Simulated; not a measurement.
# BF₂GeH₃: a spread of methods and bases

How do the results and run time of BF₂GeH₃ respond when the settings are drawn wide?

Program: an electronic-structure code, Gaussian basis. Level of theory: the settings change from run to run. These are calculated values, not measurements.

### 1 The relaxed structure

An earlier PBE0-D4 in a triple-zeta def2 set relaxation fixed the geometry.

7 atoms, charge 0, spin multiplicity 1.

Atoms are counted from 1 here; the program's logs count them from 0.

Bond lengths: F1–B2 1.313 Å, B2–Ge3 2.084 Å, B2–H5 1.201 Å, Ge3–F4 1.748 Å, Ge3–H6 1.540 Å, Ge3–H7 1.540 Å. Angles: F1–B2–Ge3 119.9°, F1–B2–H5 117.5°, Ge3–B2–H5 122.5°, B2–Ge3–F4 109.0°, B2–Ge3–H6 113.3°, B2–Ge3–H7 113.3°, F4–Ge3–H6 105.7°, F4–Ge3–H7 105.7°, H6–Ge3–H7 109.4°.

### 2 wB97M-V/def2-SVP

This run has multiplicity 3, density fitting with cc-pVTZ-jkfit.

Contents of in.yaml:

```yaml
crystal:
  periodic: [false, false, false]
  atoms:
    - {symbol: F, position_ang: [-1.098209, -1.899684, -0.130192]}
    - {symbol: B, position_ang: [-0.069100, -1.224727, 0.326660]}
    - {symbol: Ge, position_ang: [0.154675, 0.788903, -0.162969]}
    - {symbol: F, position_ang: [-1.169768, 1.273256, -1.196533]}
    - {symbol: H, position_ang: [0.715092, -1.811443, 1.022560]}
    - {symbol: H, position_ang: [0.092001, 1.723668, 1.059332]}
    - {symbol: H, position_ang: [1.436610, 1.082128, -0.964458]}
basis:
  gaussian: {orbitals: def2-SVP, fitting: {mean_field: cc-pVTZ-jkfit}}
magnetization: {spin_polarized: true, initial_magnetization: 2}
hamiltonian: {xc: {name: wB97M-V}}
```

Run with:

```
$ dft run in.yaml --threads 2 --pin off --events-out ev --progress --plain --max-ram 4352MiB
```

The log of the run (excerpt; [...] marks lines left out):

```text
Functional definition: wB97M-V
  name "wB97M-V"
  cite "Mardirossian & Head-Gordon, J. Chem. Phys. 144, 214110 (2016) doi:10.1063/1.4952647"
  cite "Becke, J. Chem. Phys. 107, 8554 (1997) doi:10.1063/1.475007"
  cite "Vydrov & Van Voorhis, J. Chem. Phys. 133, 244103 (2010) doi:10.1063/1.3521275"
  # Of w^i u^j: cxij and so on, Table III.
[...]
  gx(w, u) = 1 - cx + cx01*u + cx10*w
  gss(w, u) = css00 + css04*u^4 + css10*w + css20*w^2 + css43*w^4*u^3
  gos(w, u) = cos00 + cos10*w + (cos20 + cos21*u)*w^2 + (cos60 + cos61*u)*w^6
[...]
      + integral(e_c_pw_mod_opposite_spin*gos(b97_w_opposite, b97_u_opposite)) + vv10(b, c)
534 factors; integrals over basis functions are off by at most 1.1e-1 eV
534 factors; integrals over basis functions are off by at most 6.8e-7 eV
[...]
mean field -62657.43609166 eV, -2302.6183056331 hartree, gradient 5.2e-5 eV, S^2 2.003347; 0 other end points of the search recorded, 0 dependent functions left out
reference -62657.43612977 eV, -2302.6183070335 hartree; 30, 28 occupied and 59, 61 virtual orbitals, 534 factors
Total energy: -62657.43612977 eV, -2302.6183070335 hartree
```

Wall time 8.5 s (2 threads of Arm Neoverse V1, shared host); peak memory 0.41 GiB.

⟨S²⟩ 2.003.

### 3 revPBE/STO-3G

Options: charge -1, multiplicity 2, coordinates scaled by 0.92, high accuracy, the search for lower states set to full.

Contents of in.yaml:

```yaml
crystal:
  periodic: [false, false, false]
  atoms:
    - {symbol: F, position_ang: [-1.010352, -1.747709, -0.119777]}
    - {symbol: B, position_ang: [-0.063572, -1.126749, 0.300527]}
    - {symbol: Ge, position_ang: [0.142301, 0.725791, -0.149931]}
    - {symbol: F, position_ang: [-1.076187, 1.171395, -1.100811]}
    - {symbol: H, position_ang: [0.657884, -1.666528, 0.940755]}
    - {symbol: H, position_ang: [0.084641, 1.585775, 0.974585]}
    - {symbol: H, position_ang: [1.321681, 0.995558, -0.887301]}
basis:
  gaussian: {orbitals: STO-3G}
total_charge: -1
magnetization: {spin_polarized: true, initial_magnetization: 1}
hamiltonian: {xc: {name: revPBE}}
accuracy: high
scf: {lower_state_search: full}
```

Launched as before.

The log of the run (excerpt; [...] marks lines left out):

```text
Functional definition: revPBE
  name "revPBE"
  cite "Zhang & Yang, Phys. Rev. Lett. 80, 890 (1998) doi:10.1103/PhysRevLett.80.890"
  cite "Perdew, Burke & Ernzerhof, Phys. Rev. Lett. 77, 3865 (1996) doi:10.1103/PhysRevLett.77.3865"
[...]
632 factors; integrals over basis functions are off by at most 7.4e-9 eV
[...]
mean field -61926.04227312 eV, -2275.7400785581 hartree, gradient 9.9e-8 eV, S^2 0.751779; 3 other end points of the search recorded, 0 dependent functions left out
reference -61926.04227533 eV, -2275.7400786392 hartree; 30, 29 occupied and 6, 7 virtual orbitals, 632 factors
Total energy: -61926.04227533 eV, -2275.7400786392 hartree
```

Wall time 6.5 s (2 threads of Arm Neoverse V1, shared host); peak memory 0.36 GiB.

⟨S²⟩ 0.752.

### 4 wB97X-V/def2-TZVPD

This run has multiplicity 3, density fitting with cc-pVTZ-jkfit.

Contents of in.yaml:

```yaml
crystal:
  periodic: [false, false, false]
  atoms:
    - {symbol: F, position_ang: [-1.098209, -1.899684, -0.130192]}
    - {symbol: B, position_ang: [-0.069100, -1.224727, 0.326660]}
    - {symbol: Ge, position_ang: [0.154675, 0.788903, -0.162969]}
    - {symbol: F, position_ang: [-1.169768, 1.273256, -1.196533]}
    - {symbol: H, position_ang: [0.715092, -1.811443, 1.022560]}
    - {symbol: H, position_ang: [0.092001, 1.723668, 1.059332]}
    - {symbol: H, position_ang: [1.436610, 1.082128, -0.964458]}
basis:
  gaussian: {orbitals: def2-TZVPD, fitting: {mean_field: cc-pVTZ-jkfit}}
magnetization: {spin_polarized: true, initial_magnetization: 2}
hamiltonian: {xc: {name: wB97X-V}}
```

The command is unchanged.

The log of the run (excerpt; [...] marks lines left out):

```text
Functional definition: wB97X-V
  name "wB97X-V"
  cite "Mardirossian & Head-Gordon, Phys. Chem. Chem. Phys. 16, 9904 (2014) doi:10.1039/C3CP54374A"
  cite "Becke, J. Chem. Phys. 107, 8554 (1997) doi:10.1063/1.475007"
  cite "Vydrov & Van Voorhis, J. Chem. Phys. 133, 244103 (2010) doi:10.1063/1.3521275"
[...]
      + integral(e_c_pw_opposite_spin*poly(b97_u_opposite, cos0, cos1)) + vv10(b, c)
534 factors; integrals over basis functions are off by at most 8.4e-1 eV
534 factors; integrals over basis functions are off by at most 7.6e-4 eV
[...]
mean field -62670.24995237 eV, -2303.0892063285 hartree, gradient 3.5e-5 eV, S^2 2.005532; 0 other end points of the search recorded, 0 dependent functions left out
reference -62670.24995089 eV, -2303.0892062741 hartree; 30, 28 occupied and 168, 170 virtual orbitals, 534 factors
Total energy: -62670.24995089 eV, -2303.0892062741 hartree
```

It took 19 s on 2 threads of Arm Neoverse V1, shared host; peak memory 0.73 GiB.

⟨S²⟩ 2.006.

### 5 PBE0-DH/aug-cc-pVTZ

Set apart from the defaults: atoms shaken by 0.08 Å, a point charge of 1.00 e beside it, high accuracy.

Contents of in.yaml:

```yaml
crystal:
  periodic: [false, false, false]
  atoms:
    - {symbol: F, position_ang: [-1.263617, -1.971104, -0.121846]}
    - {symbol: B, position_ang: [-0.009779, -1.205076, 0.265858]}
    - {symbol: Ge, position_ang: [0.138803, 0.808400, -0.025210]}
    - {symbol: F, position_ang: [-1.113163, 1.311522, -1.177437]}
    - {symbol: H, position_ang: [0.637988, -1.786863, 1.092949]}
    - {symbol: H, position_ang: [0.032704, 1.739673, 0.986519]}
    - {symbol: H, position_ang: [1.345588, 1.170413, -0.884230]}
basis:
  gaussian: {orbitals: aug-cc-pVTZ, point_charges: [{charge: 1.00, position_ang: [5.254, 0.491, -0.201]}]}
hamiltonian: {xc: {name: PBE0-DH}}
accuracy: high
output: {forces: true}
```

Same command.

The log of the run (excerpt; [...] marks lines left out):

```text
Functional definition: PBE0-DH
  name "PBE0-DH"
  cite "Brémond & Adamo, J. Chem. Phys. 135, 024106 (2011) doi:10.1063/1.3604569"
  cite "Perdew, Burke & Ernzerhof, Phys. Rev. Lett. 77, 3865 (1996) doi:10.1103/PhysRevLett.77.3865"
[...]
4045 factors; integrals over basis functions are off by at most 4.4e-9 eV
[...]
mean field -62661.33134709 eV, -2302.7614536299 hartree, gradient 1.5e-8 eV, S^2 0.000000; 0 other end points of the search recorded, 0 dependent functions left out
12 core orbitals not correlated: weight in the atoms' cores, before any rotation towards them, 1.000 or more for the frozen orbitals, at most 0.000 for the correlated occupied ones
reference -62661.33135064 eV, -2302.7614537600 hartree; 17, 17 occupied and 237, 237 virtual orbitals, 4045 factors
second order -27.67677387 eV of doubles, -0.00000000 eV of singles
[...]
Total energy: -62664.79094737 eV, -2302.8885915949 hartree
Atom 0 at    -1.263617    -1.971104    -0.121846 Å, force     4.650927     2.860423     0.995468 eV/Å
Atom 1 at    -0.009779    -1.205076     0.265858 Å, force    -4.849145    -2.933648     0.312652 eV/Å
Atom 2 at     0.138803     0.808400    -0.025210 Å, force    -1.041382    -1.350854    -4.458805 eV/Å
Atom 3 at    -1.113163     1.311522    -1.177437 Å, force     0.635400    -0.399843     0.780370 eV/Å
Atom 4 at     0.637988    -1.786863     1.092949 Å, force     0.192382    -0.132247    -0.600392 eV/Å
Atom 5 at     0.032704     1.739673     0.986519 Å, force    -0.237232     2.037739     2.944082 eV/Å
Atom 6 at     1.345588     1.170413    -0.884230 Å, force     0.632040    -0.110980     0.068683 eV/Å
Dipole moment:     0.400618    -0.049244     0.491585 e Å
```

Wall time 2.1 min (2 threads of Arm Neoverse V1, shared host); peak memory 2 GiB.

Largest force 5.676 eV/Å, dipole 3.06 D.

### 6 RPBE/def2-TZVP

This run has atoms shaken by 0.08 Å, a point charge of 2.00 e beside it, the search for lower states set to off.

Contents of in.yaml:

```yaml
crystal:
  periodic: [false, false, false]
  atoms:
    - {symbol: F, position_ang: [-1.103128, -1.824983, -0.128965]}
    - {symbol: B, position_ang: [-0.203308, -1.268419, 0.414408]}
    - {symbol: Ge, position_ang: [0.155274, 0.828024, -0.175694]}
    - {symbol: F, position_ang: [-1.010014, 1.252459, -1.072681]}
    - {symbol: H, position_ang: [0.840064, -1.805288, 1.119616]}
    - {symbol: H, position_ang: [0.034484, 1.724506, 0.910886]}
    - {symbol: H, position_ang: [1.494294, 1.037194, -0.849546]}
basis:
  gaussian: {orbitals: def2-TZVP, point_charges: [{charge: 2.00, position_ang: [4.943, 0.968, -0.732]}]}
hamiltonian: {xc: {name: RPBE}}
scf: {lower_state_search: off}
output: {forces: true}
```

Same command.

The log of the run (excerpt; [...] marks lines left out):

```text
Functional definition: RPBE
  name "RPBE"
  cite "Hammer, Hansen & Nørskov, Phys. Rev. B 59, 7413 (1999) doi:10.1103/PhysRevB.59.7413"
  cite "Perdew, Burke & Ernzerhof, Phys. Rev. Lett. 77, 3865 (1996) doi:10.1103/PhysRevLett.77.3865"
[...]
971 factors; their error is unknown
[...]
mean field -62676.21881044 eV, -2303.3085578166 hartree, gradient 3.2e-6 eV, S^2 0.000000; 0 other end points of the search recorded, 0 dependent functions left out
[...]
reference -62676.21885060 eV, -2303.3085592927 hartree; 29, 29 occupied and 130, 130 virtual orbitals, 971 factors
Total energy: -62676.21885060 eV, -2303.3085592927 hartree
Atom 0 at    -1.103128    -1.824983    -0.128965 Å, force    -6.105520    -4.187275    -3.064074 eV/Å
Atom 1 at    -0.203308    -1.268419     0.414408 Å, force     8.585742     3.995361     3.600780 eV/Å
Atom 2 at     0.155274     0.828024    -0.175694 Å, force     6.124420    -5.694587     5.747051 eV/Å
Atom 3 at    -1.010014     1.252459    -1.072681 Å, force    -8.320131     3.227831    -7.277933 eV/Å
Atom 4 at     0.840064    -1.805288     1.119616 Å, force    -1.999177     0.359470    -0.846174 eV/Å
Atom 5 at     0.034484     1.724506     0.910886 Å, force     0.326130     2.077801     2.528937 eV/Å
Atom 6 at     1.494294     1.037194    -0.849546 Å, force     1.880097     0.168772    -0.623917 eV/Å
Dipole moment:    -0.529902    -0.339376     0.286770 e Å
Checks for a lower state left out: stability, starts, cluster_reference, orbital_swaps, neighbouring_geometries, increment
```

It took 1.6 s on 2 threads of Arm Neoverse V1, shared host; peak memory 0.36 GiB.

Largest force 11.516 eV/Å, dipole 3.32 D.

### 7 BLYP/STO-3G

This run has a grid of angular degree 47, high accuracy, the search for lower states set to full.

Contents of in.yaml:

```yaml
crystal:
  periodic: [false, false, false]
  atoms:
    - {symbol: F, position_ang: [-1.098209, -1.899684, -0.130192]}
    - {symbol: B, position_ang: [-0.069100, -1.224727, 0.326660]}
    - {symbol: Ge, position_ang: [0.154675, 0.788903, -0.162969]}
    - {symbol: F, position_ang: [-1.169768, 1.273256, -1.196533]}
    - {symbol: H, position_ang: [0.715092, -1.811443, 1.022560]}
    - {symbol: H, position_ang: [0.092001, 1.723668, 1.059332]}
    - {symbol: H, position_ang: [1.436610, 1.082128, -0.964458]}
basis:
  gaussian: {orbitals: STO-3G, final_grid: {core_spheres: 20, valence_spheres: 16, degree: 47}}
hamiltonian: {xc: {name: BLYP}}
accuracy: high
scf: {lower_state_search: full}
```

Same command.

The log of the run (excerpt; [...] marks lines left out):

```text
Functional definition: BLYP
  name "BLYP"
  cite "Becke, Phys. Rev. A 38, 3098 (1988) doi:10.1103/PhysRevA.38.3098"
  cite "Lee, Yang & Parr, Phys. Rev. B 37, 785 (1988) doi:10.1103/PhysRevB.37.785"
[...]
615 factors; integrals over basis functions are off by at most 4.1e-8 eV
[...]
mean field -61934.58943152 eV, -2276.0541808357 hartree, gradient 6.2e-8 eV, S^2 0.000000; 2 other end points of the search recorded, 0 dependent functions left out
reference -61934.58947230 eV, -2276.0541823344 hartree; 29, 29 occupied and 7, 7 virtual orbitals, 615 factors
Total energy: -61934.58947230 eV, -2276.0541823344 hartree
```

Run time: 2 s. Hardware: 2 threads of Arm Neoverse V1, shared host; peak memory 0.36 GiB.

### 8 PBE-QIDH/aug-cc-pVTZ

Set apart from the defaults: charge -1, multiplicity 2, coordinates scaled by 1.25.

Contents of in.yaml:

```yaml
crystal:
  periodic: [false, false, false]
  atoms:
    - {symbol: F, position_ang: [-1.372761, -2.374605, -0.162740]}
    - {symbol: B, position_ang: [-0.086375, -1.530909, 0.408325]}
    - {symbol: Ge, position_ang: [0.193344, 0.986129, -0.203711]}
    - {symbol: F, position_ang: [-1.462210, 1.591570, -1.495667]}
    - {symbol: H, position_ang: [0.893865, -2.264304, 1.278200]}
    - {symbol: H, position_ang: [0.115001, 2.154585, 1.324165]}
    - {symbol: H, position_ang: [1.795762, 1.352660, -1.205572]}
basis:
  gaussian: {orbitals: aug-cc-pVTZ}
total_charge: -1
magnetization: {spin_polarized: true, initial_magnetization: 1}
hamiltonian: {xc: {name: PBE-QIDH}}
output: {forces: true}
```

Launched as before.

The log of the run (excerpt; [...] marks lines left out):

```text
Functional definition: PBE-QIDH
  name "PBE-QIDH"
  cite "Brémond, Sancho-García, Pérez-Jiménez & Adamo, J. Chem. Phys. 141, 031101 (2014) doi:10.1063/1.4890314"
  cite "Perdew, Burke & Ernzerhof, Phys. Rev. Lett. 77, 3865 (1996) doi:10.1103/PhysRevLett.77.3865"
[...]
1605 factors; integrals over basis functions are off by at most 7.6e-4 eV
[...]
mean field -62645.59528062 eV, -2302.1831638531 hartree, gradient 2.4e-6 eV, S^2 0.808620; 2 other end points of the search recorded, 0 dependent functions left out
12 core orbitals not correlated: weight in the atoms' cores, before any rotation towards them, 1.000 or more for the frozen orbitals, at most 0.000 for the correlated occupied ones
reference -62645.59530754 eV, -2302.1831648427 hartree; 18, 17 occupied and 236, 237 virtual orbitals, 1605 factors
second order -26.25986120 eV of doubles, -0.00000000 eV of singles
[...]
Total energy: -62654.34859461 eV, -2302.5048422092 hartree
Atom 0 at    -1.372761    -2.374605    -0.162740 Å, force     4.176694     2.314047     2.072570 eV/Å
Atom 1 at    -0.086375    -1.530909     0.408325 Å, force    -1.365907    -2.399876    -0.413897 eV/Å
Atom 2 at     0.193344     0.986129    -0.203711 Å, force    -1.069734     0.979911    -0.959362 eV/Å
Atom 3 at    -1.462210     1.591570    -1.495667 Å, force     1.641569    -0.473761     1.224674 eV/Å
Atom 4 at     0.893865    -2.264304     1.278200 Å, force    -2.385377     0.961443    -1.749647 eV/Å
Atom 5 at     0.115001     2.154585     1.324165 Å, force     0.279285    -1.021068    -1.218278 eV/Å
Atom 6 at     1.795762     1.352660    -1.205572 Å, force    -1.276530    -0.360695     1.043940 eV/Å
Dipole moment:     0.316188    -0.381341     0.325413 e Å
```

Run time: 2.2 min. Hardware: 2 threads of Arm Neoverse V1, shared host; peak memory 1.4 GiB.

Largest force 5.205 eV/Å, ⟨S²⟩ 0.809.

### 9 wB97/aug-cc-pVDZ

Contents of in.yaml:

```yaml
crystal:
  periodic: [false, false, false]
  atoms:
    - {symbol: F, position_ang: [-1.098209, -1.899684, -0.130192]}
    - {symbol: B, position_ang: [-0.069100, -1.224727, 0.326660]}
    - {symbol: Ge, position_ang: [0.154675, 0.788903, -0.162969]}
    - {symbol: F, position_ang: [-1.169768, 1.273256, -1.196533]}
    - {symbol: H, position_ang: [0.715092, -1.811443, 1.022560]}
    - {symbol: H, position_ang: [0.092001, 1.723668, 1.059332]}
    - {symbol: H, position_ang: [1.436610, 1.082128, -0.964458]}
basis:
  gaussian: {orbitals: aug-cc-pVDZ}
hamiltonian: {xc: {name: wB97}}
output: {forces: true}
```

Launched as before.

The log of the run (excerpt; [...] marks lines left out):

```text
Functional definition: wB97
  name "wB97"
  cite "Chai & Head-Gordon, J. Chem. Phys. 128, 084106 (2008) doi:10.1063/1.2834918"
  cite "Becke, J. Chem. Phys. 107, 8554 (1997) doi:10.1063/1.475007"
[...]
  # The coefficients of nought are those of the uniform gas.
[...]
      + integral(e_c_pw_opposite_spin*poly(b97_u_opposite, 1, cos1, cos2, cos3, cos4))
1204 factors; their error is unknown
558 factors; integrals over basis functions are off by at most 1.1e-5 eV
[...]
mean field -62681.84384372 eV, -2303.5152739769 hartree, gradient 2.8e-5 eV, S^2 0.000000; 0 other end points of the search recorded, 0 dependent functions left out
[...]
reference -62681.84382891 eV, -2303.5152734329 hartree; 29, 29 occupied and 103, 103 virtual orbitals, 1204 factors
Total energy: -62681.84382891 eV, -2303.5152734329 hartree
Atom 0 at    -1.098209    -1.899684    -0.130192 Å, force    -1.125837    -0.714304    -0.508031 eV/Å
Atom 1 at    -0.069100    -1.224727     0.326660 Å, force     1.015698     0.879300     0.383615 eV/Å
Atom 2 at     0.154675     0.788903    -0.162969 Å, force     0.637805    -0.170803     0.477367 eV/Å
Atom 3 at    -1.169768     1.273256    -1.196533 Å, force    -0.581849     0.207805    -0.451998 eV/Å
Atom 4 at     0.715092    -1.811443     1.022560 Å, force     0.132967    -0.123340     0.126251 eV/Å
Atom 5 at     0.092001     1.723668     1.059332 Å, force    -0.008758    -0.053829    -0.059249 eV/Å
Atom 6 at     1.436610     1.082128    -0.964458 Å, force    -0.070027    -0.024830     0.032045 eV/Å
Dipole moment:     0.441909    -0.166094     0.344913 e Å
```

Run time: 7 s. Hardware: 2 threads of Arm Neoverse V1, shared host; peak memory 0.36 GiB.

Largest force 1.427 eV/Å, dipole 2.81 D.

### 10 revPBE/def2-mTZVPP

Set apart from the defaults: charge +1, multiplicity 2, restricted open-shell orbitals, coordinates scaled by 0.92, D4 dispersion.

Contents of in.yaml:

```yaml
crystal:
  periodic: [false, false, false]
  atoms:
    - {symbol: F, position_ang: [-1.010352, -1.747709, -0.119777]}
    - {symbol: B, position_ang: [-0.063572, -1.126749, 0.300527]}
    - {symbol: Ge, position_ang: [0.142301, 0.725791, -0.149931]}
    - {symbol: F, position_ang: [-1.076187, 1.171395, -1.100811]}
    - {symbol: H, position_ang: [0.657884, -1.666528, 0.940755]}
    - {symbol: H, position_ang: [0.084641, 1.585775, 0.974585]}
    - {symbol: H, position_ang: [1.321681, 0.995558, -0.887301]}
basis:
  gaussian: {orbitals: def2-mTZVPP}
total_charge: 1
magnetization: {spin_polarized: false, initial_magnetization: 1}
hamiltonian: {xc: {name: revPBE}, dispersion: d4}
```

Launched as before.

The log of the run:

```text
Functional definition: revPBE
  name "revPBE"
  cite "Zhang & Yang, Phys. Rev. Lett. 80, 890 (1998) doi:10.1103/PhysRevLett.80.890"
  cite "Perdew, Burke & Ernzerhof, Phys. Rev. Lett. 77, 3865 (1996) doi:10.1103/PhysRevLett.77.3865"
  parameter kappa = 1.245
  parameter beta = 0.06672455060314922
  exchange = pbe_x(kappa = kappa, mu = beta*pi^2/3)
  correlation = pbe_c(beta = beta)
995 factors; their error is unknown
mean field evaluation 1: about -62645.8498 eV, gradient 1.0e2 eV
mean field evaluation 2: about -62476.4177 eV, gradient 3.0e2 eV
mean field evaluation 4: about -62656.9886 eV, gradient 3.9e1 eV
mean field evaluation 8: about -62663.0562 eV, gradient 3.3e-1 eV
mean field evaluation 16: about -62663.0413 eV, gradient 1.2e-3 eV
mean field evaluation 32: about -62649.6446 eV, gradient 7.1e1 eV
mean field -62663.04134367 eV, -2302.8242948449 hartree, gradient 4.1e-5 eV, S^2 0.750000; 1 other end points of the search recorded, 0 dependent functions left out
reference -62663.04138605 eV, -2302.8242964023 hartree; 29, 28 occupied and 89, 90 virtual orbitals, 995 factors
Total energy: -62663.31782103 eV, -2302.8344552005 hartree
```

Wall time 4.8 s (2 threads of Arm Neoverse V1, shared host); peak memory 0.36 GiB.

### 11 All runs side by side

```tsv
level	charge	multiplicity	geometry	functions	energy (eV)	time
wB97M-V/def2-SVP	0	3	relaxed	89	-62657.436	8.5 s
revPBE/STO-3G	-1	2	scaled	36	-61926.042	6.5 s
wB97X-V/def2-TZVPD	0	3	relaxed	198	-62670.250	19 s
PBE0-DH/aug-cc-pVTZ	0	1	shaken, point charge	266	-62664.791	2.1 min
RPBE/def2-TZVP	0	1	shaken, point charge	159	-62676.219	1.6 s
BLYP/STO-3G	0	1	relaxed	36	-61934.589	2 s
PBE-QIDH/aug-cc-pVTZ	-1	2	scaled	266	-62654.349	2.2 min
wB97/aug-cc-pVDZ	0	1	relaxed	132	-62681.844	7 s
revPBE/def2-mTZVPP	1	2	scaled	118	-62663.318	4.8 s
```

### 12 Outcome

```
                                         quantity                          value
                                             runs                              9
                                         quickest          RPBE/def2-TZVP, 1.6 s
                                          slowest  PBE-QIDH/aug-cc-pVTZ, 2.2 min
spread of total energies, same state and geometry                       747.3 eV
```

In words: PBE-QIDH/aug-cc-pVTZ took 83 times as long as RPBE/def2-TZVP. The jobs differ in tasks and options as well as level. The totals spread over 747 eV; they can't be compared across methods or bases. At the PBE0-D4/def2-TZVP geometry and in the same state, runs without warnings or point charges leave forces up to 1.43 eV/Å (wB97/aug-cc-pVDZ).
